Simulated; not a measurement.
# Cs2NaGaBr6: bonding charge in real space

For Cs2NaGaBr6 at its listed geometry, this session asks how the density differs from that of free atoms, which states sit where, how the functional moves the density, where an added electron goes and how charge passes between sublattices.

Method: DFT r2SCAN, scalar-relativistic, plane waves, PAW.

## Step 1: The system as given

It takes space group Fm-3m (No. 225, cubic). Conventional cell: a = 11.151 Å, b = 11.151 Å, c = 11.151 Å, α = 90.00°, β = 90.00°, γ = 90.00°. Cs (site symmetry -43m) is surrounded by 12 Br at 3.95 Å. Around Na (site symmetry m-3m) lie 6 Br at 2.99 Å. Ga (site symmetry m-3m) is surrounded by 6 Br at 2.59 Å. Around Br (site symmetry 4mm) lie 1 Ga at 2.59 Å and 1 Na at 2.99 Å.

Structure file:

```
Cs Na Ga Br
1.0
     0.00000    5.57528    5.57528
     5.57528    0.00000    5.57528
     5.57528    5.57528    0.00000
Cs Na Ga Br
2 1 1 6
Cartesian
  8.3629 8.3629 8.3629
  2.7876 2.7876 2.7876
  5.5753 5.5753 5.5753
  0.0000 0.0000 0.0000
  2.5865 5.5753 5.5753
  5.5753 5.5753 2.5865
  8.5641 5.5753 5.5753
  5.5753 2.5865 5.5753
  5.5753 8.5641 5.5753
  5.5753 5.5753 8.5641
```

The structure comes from the Materials Project (structure only).

## Step 2: Self-consistent density

Contents of input.yaml:

```yaml
crystal:
  lattice:
    - [0.0, 5.575277, 5.575277]
    - [5.575277, 0.0, 5.575277]
    - [5.575277, 5.575277, 0.0]
  atoms:
    - { symbol: Cs, position: [0.75, 0.75, 0.75] }
    - { symbol: Cs, position: [0.25, 0.25, 0.25] }
    - { symbol: Na, position: [0.5, 0.5, 0.5] }
    - { symbol: Ga, position: [0.0, 0.0, 0.0] }
    - { symbol: Br, position: [0.768041, 0.231959, 0.231959] }
    - { symbol: Br, position: [0.231959, 0.231959, 0.768041] }
    - { symbol: Br, position: [0.231959, 0.768041, 0.768041] }
    - { symbol: Br, position: [0.231959, 0.768041, 0.231959] }
    - { symbol: Br, position: [0.768041, 0.231959, 0.768041] }
    - { symbol: Br, position: [0.768041, 0.768041, 0.231959] }
basis:
  ecutwfc: 500
  fft_grid_basis: typed
kpoints:
  mp_grid: { grid: [4, 4, 4] }
hamiltonian:
  xc: r2scan
  pseudopotentials: { kind: paw }
scf:
  occupations: { method: gaussian, width: 0.05 }
output:
  forces: true
  stress: true
  eigenvalues: true
  bader: true
  write_density: true
  volumetric_format: npy
  elf: true
```

Run with:

```console
> dft run input.yaml --threads 2 --pin off --max-ram 4096MiB --backend cpu --events-out ev --progress --plain --runs-dir out
```

Standard output, cut to the lines that bear on the results:

```text
Warning: RAYON_NUM_THREADS=2 ignored (pool sized by the plan → 2); use --threads N
[...]
Pseudopotentials: kind: paw
Pseudopotential: Cs, paw, valence charge 9, recommended cutoff 500 eV (meta_gga), Cs.paw
Pseudopotential: Na, paw, valence charge 9, recommended cutoff 500 eV (meta_gga), Na.paw
Pseudopotential: Ga, paw, valence charge 13, recommended cutoff 500 eV (meta_gga), Ga.paw
Pseudopotential: Br, paw, valence charge 7, recommended cutoff 500 eV (meta_gga), Br.paw
Functional definition: r2SCAN
[...]
Crystal: 10 atoms, lattice volume = 346.601 Å³
Basis set: ecut = 500 eV, 8801 PW (Γ), exchange–correlation on 240×240×240 points (64 copies of the dense FFT grid, shifted against one another)
[...]
  atom   7  Br     0.12634917    -0.00000000    -0.00000000
  atom   8  Br    -0.00000000    -0.12634917    -0.00000000
[...]
--- Stress (GPa, compression-positive) ---
       -1.071487       0.000000       0.000000
       -0.000000      -1.071487       0.000000
        0.000000       0.000000      -1.071487
  P = ⅓ Tr σ = -1.0715 GPa (-10.715 kbar)
--- Band table (eV; the first three rows and the last of 8) ---
[...]
--- Bader charges: 10 sites ---
  site symbol  charge [e]  shift [e]
     0     Cs      0.8737     0.0000
     1     Cs      0.8737     0.0000
     2     Na      0.8875     0.0001
     3     Ga      1.4604     0.0002
     4     Br     -0.6826     0.0000
     5     Br     -0.6826     0.0000
     6     Br     -0.6826     0.0000
     7     Br     -0.6826     0.0000
     8     Br     -0.6826     0.0000
     9     Br     -0.6826     0.0000
  estimated error of the sums over rays = 4.3e-4 e
```

It took 72 s on 2 threads of Arm Neoverse N1, shared host; peak memory 1.6 GiB.

## Step 3: Density, ELF and deformation density

Axes a, b and c in the maps are those of this run's conventional cell (a, b, c = 11.151, 11.151, 11.151 Å).

Density in a lattice plane of the grid's cell (edges 11.15 and 11.15 Å, at 0.000 of the third edge), which holds Na and Ga and Br.

Ten even steps from ' ' (0.01 e/Å³) to '@' (51.81 e/Å³):
```
                                                
                                                
                                                
                                                
                                                
                                                
                                                
                                                
                                                
--..                  ..@@..                  ..
                                                
                                                
                                                
                                                
                                                
                                                
                                                
                                                
                                                
@@..                  ..--..                  ..
```
Columns run along the first of these edges and rows up along the second, over one cell in 24 and 20 even steps from the bottom left corner. Atoms in the plane (fractional): Na at (0.00, 0.50), Na at (0.50, 0.00), Ga at (0.00, 0.00), Ga at (0.50, 0.50), Br at (0.23, 0.00), Br at (0.73, 0.50), Br at (0.00, 0.23), Br at (0.50, 0.73), Br at (0.27, 0.50), Br at (0.77, 0.00), Br at (0.00, 0.77), Br at (0.50, 0.27).

ELF in the same plane.

Ten even steps from ' ' (0.00) to '@' (0.89):
```
....::**@@####@@%%::  ++##++  ::%%@@####@@**::..
----....**@@@@%%++              ++%%@@@@**....--
@@@@**..  --++::    ==######==    ::++--  ..**@@
  **@@**          **@@@@@@@@@@**          **@@**
  ==@@%%::      ::%%@@==  ==@@%%::      ::%%@@==
@@@@@@**          **@@**  **@@**          **@@@@
####==    ::++--  ..**@@@@@@**..  --++::    ==##
        ++%%@@@@**....------....**@@@@%%++      
##++  ::%%@@####@@**::......::**@@####@@%%::  ++
..**..::%%##    @@%%::  ..  ::%%@@    ##%%::..**
##++  ::%%@@####@@**::......::**@@####@@%%::  ++
        ++%%@@@@**....------....**@@@@%%++      
####==    ::++--  ..**@@@@@@**..  --++::    ==##
@@@@@@**          **@@**  **@@**          **@@@@
  ==@@%%::      ::%%@@==  ==@@%%::      ::%%@@==
  **@@**          **@@@@@@@@@@**          **@@**
@@@@**..  --++::    ==######==    ::++--  ..**@@
----....**@@@@%%++              ++%%@@@@**....--
....::**@@####@@%%::  ++##++  ::%%@@####@@**::..
..  ::%%@@    ##%%::..**..**..::%%##    @@%%::  
```
Columns run along the first of these edges and rows up along the second, over one cell in 24 and 20 even steps from the bottom left corner. Atoms in the plane (fractional): Na at (0.00, 0.50), Na at (0.50, 0.00), Ga at (0.00, 0.00), Ga at (0.50, 0.50), Br at (0.23, 0.00), Br at (0.73, 0.50), Br at (0.00, 0.23), Br at (0.50, 0.73), Br at (0.27, 0.50), Br at (0.77, 0.00), Br at (0.00, 0.77), Br at (0.50, 0.27).

Both are smooth fields of the valence electrons: close to the nuclei they are not physical.

Outside the cores ELF peaks at 0.90 in the shell around Br, 0.8 Å from Br.

The reference for the deformation density is the superposition of neutral spherical atoms (taken from a run stopped after its first cycle, not shown).

Deformation density: the crystal less neutral atoms. These are valence pseudo-densities (PAW): inside the atomic spheres they are not the true ones.

Deformation density in a lattice plane of the grid's cell (edges 7.88 and 7.88 Å, at 0.232 of the third edge), which holds Cs and Br.

Ten even steps from '0' (-52.03 × 10⁻³ e/Å³) to '9' (45.70 × 10⁻³ e/Å³):
```
456677655444566766654333
577678876544567887676433
578537997654557997347754
467403678654456787403765
456633325665445663243565
545678855665444565468776
544578997665444456679986
544456787665444445667876
544445566655444444556666
544444455554444444445555
444555444444455555554444
445555554444556666665544
445544455444567765677654
445532235544567983379865
545542223554457997359976
544554223554456787314886
544455544554445567412576
544444555554444456677776
544444445544444444567765
445555544444555555445554
```
Columns run along the first of these edges and rows up along the second, over one cell in 24 and 20 even steps from the bottom left corner. Atoms in the plane (fractional): Cs at (0.25, 0.25), Br at (0.77, 0.23), Br at (0.23, 0.77), Br at (0.77, 0.77).

> What does the deformation density say about the bonding?

- Br–Ga (2.59 Å): Δρ is +0.07 e/Å³ at the midpoint, with a peak of 0.08 e/Å³ 1.1 Å from Br: covalent bond charge.
- Br–Na (2.99 Å): Δρ is about zero at the midpoint: little charge gathers at the midpoint.
- Br–Cs (3.95 Å): Δρ is about zero at the midpoint, so little bond charge builds up halfway.
- Outside the cores the largest gain is 0.08 e/Å³, 1.1 Å from a Br nucleus, and the largest loss 0.1 e/Å³, at the edge of the Ga core regions.
- In all about 0.18 e an atom is rearranged against the free atoms.
- Bader charges: Cs +0.87, Na +0.89, Ga +1.46 and Br −0.68 e.

> Metal or insulator at this level?

It is gapped, with a Kohn–Sham gap of 1.9 eV on the k-point mesh.

## Step 4: Densities by energy window

The windows are set from the levels of the base run, in eV from its Fermi level.

Changes to input.yaml since step 2:

```diff
@@ -26,9 +26,27 @@
   occupations: { method: gaussian, width: 0.05 }
+  n_extra_bands: 10
 output:
   forces: true
-  stress: true
+  stress: false
   eigenvalues: true
-  bader: true
-  write_density: true
+  bader: false
+  write_density: false
   volumetric_format: npy
-  elf: true
+  band_densities:
+    - { e_range: [-1.55, -0.94] }
+    - { e_range: [0.94, 1.55] }
+    - { e_range: [0.92, 2.17] }
+    - { e_range: [-2.96, -0.92] }
+    - { e_range: [-4.14, -3.48] }
+    - { e_range: [-6.6, -6.26] }
+  dos:
+    e_range: [-30, 8]
+    de: 0.02
+    method: { smearing: { sigma: 0.03, scheme: gaussian } }
+    projected: { site_lists: { Br: [Br], Cs: [Cs], Ga: [Ga], Na: [Na] } }
+checkpoint:
+  read: start.run
+  write: ck
+  compress: false
+  write_wavefunctions: false
+  write_every: 100000
```

Run with:

```console
> dft run input.yaml --threads 2 --pin off --max-ram 4096MiB --backend cpu --events-out ev --progress --plain --runs-dir out
```

Standard output, cut to the lines that bear on the results:

```text
Warning: RAYON_NUM_THREADS=2 ignored (pool sized by the plan → 2); use --threads N
scf.n_extra_bands = 10 over 41 filled bands (N_el = 82.0): the run solves 51 bands
[...]
Pseudopotentials: kind: paw
Pseudopotential: Cs, paw, valence charge 9, recommended cutoff 500 eV (meta_gga), Cs.paw
Pseudopotential: Na, paw, valence charge 9, recommended cutoff 500 eV (meta_gga), Na.paw
Pseudopotential: Ga, paw, valence charge 13, recommended cutoff 500 eV (meta_gga), Ga.paw
[...]
  e_range: [-1.55, -0.94]                       8.656250             2.3e-6           0
  e_range: [0.94, 1.55]                         0.281250             3.2e-5           0
  e_range: [0.92, 2.17]                         2.000000             1.4e-4           0
  e_range: [-2.96, -0.92]                      28.000000             2.3e-6           0
  e_range: [-4.14, -3.48]                       6.000000             8.9e-7           0
  e_range: [-6.6, -6.26]                        2.000000             7.5e-7           0
```

Run time: 21 s. Hardware: 2 threads of Arm Neoverse N1, shared host; peak memory 1.6 GiB.

| window (eV from the valence-band maximum) | what it holds | electrons a cell | main Löwdin character |
| --- | --- | --- | --- |
| −5.65 to −5.31 eV | a separate group of bands | 2.00 | Br 4p (50 %), Ga 4s (40 %) and Br 4s (10 %) |
| −3.2 to −2.5 eV | a separate group of bands | 6.00 | Br 4p (80 %) and Ga 4p (15 %) |
| −2.0 to 0.0 eV | the whole upper valence band | 28.00 | Br 4p (over 95 %) |
| −0.6 to 0.0 eV | the top of the valence band | 8.66 | Br 4p (over 95 %) |
| +1.9 to +3.1 eV | a separate group of bands | 2.00 | Br 4p (45 %) and Ga 4s (45 %) |
| +1.9 to +2.5 eV | the bottom of the conduction band | 0.28 | Ga 4s (45 %), Br 4p (40 %) and Na 3s (10 %) |

Density of the top of the valence band, scaled to one electron a cell, in a lattice plane of the grid's cell (edges 7.88 and 7.88 Å, at 0.232 of the third edge), which holds Cs and Br.

Ten even steps from ' ' (-3.05 × 10⁻³ per Å³) to '@' (32.64 × 10⁻³ per Å³):
```
  ....::::::......      ....::::::::....        
....::==****==::....    ....::==****==::....    
....--++##@@@@**--....  ....::++@@@@##==--....  
  ..::++==..++##++::....  ..::==##**::::++--....
  ..::==##--  --++--....  ....::==++  ..****--..
..  ..--**@@%%**++--::..    ....::==++**@@%%==::
..  ....::++####++--......    ....::--++####==::
....  ....::------::......      ......::------::
....    ................            ............
..          ............      ....      ........
                        ................        
                        ......::::::::......    
                        ....::==========::....  
                        ....--++##++==##**--....
..                      ....::++@@##  --@@##--..
....                      ....--**@@==  ##%%==::
....                        ....::++**++++**==::
....                          ....::----------::
..    ....                  ..    ..............
    ..........          ............    ......  
```
Columns run along the first of these edges and rows up along the second, over one cell in 24 and 20 even steps from the bottom left corner. Atoms in the plane (fractional): Cs at (0.25, 0.25), Br at (0.77, 0.23), Br at (0.23, 0.77), Br at (0.77, 0.77).

Löwdin projections on the PAW files' atomic orbitals give Br 4p (over 95 %). In space (atomic cells sized by Bader volumes) the density divides as Br over 95 %, Cs little, Ga little and Na little. 

[end of part 1 of 2]
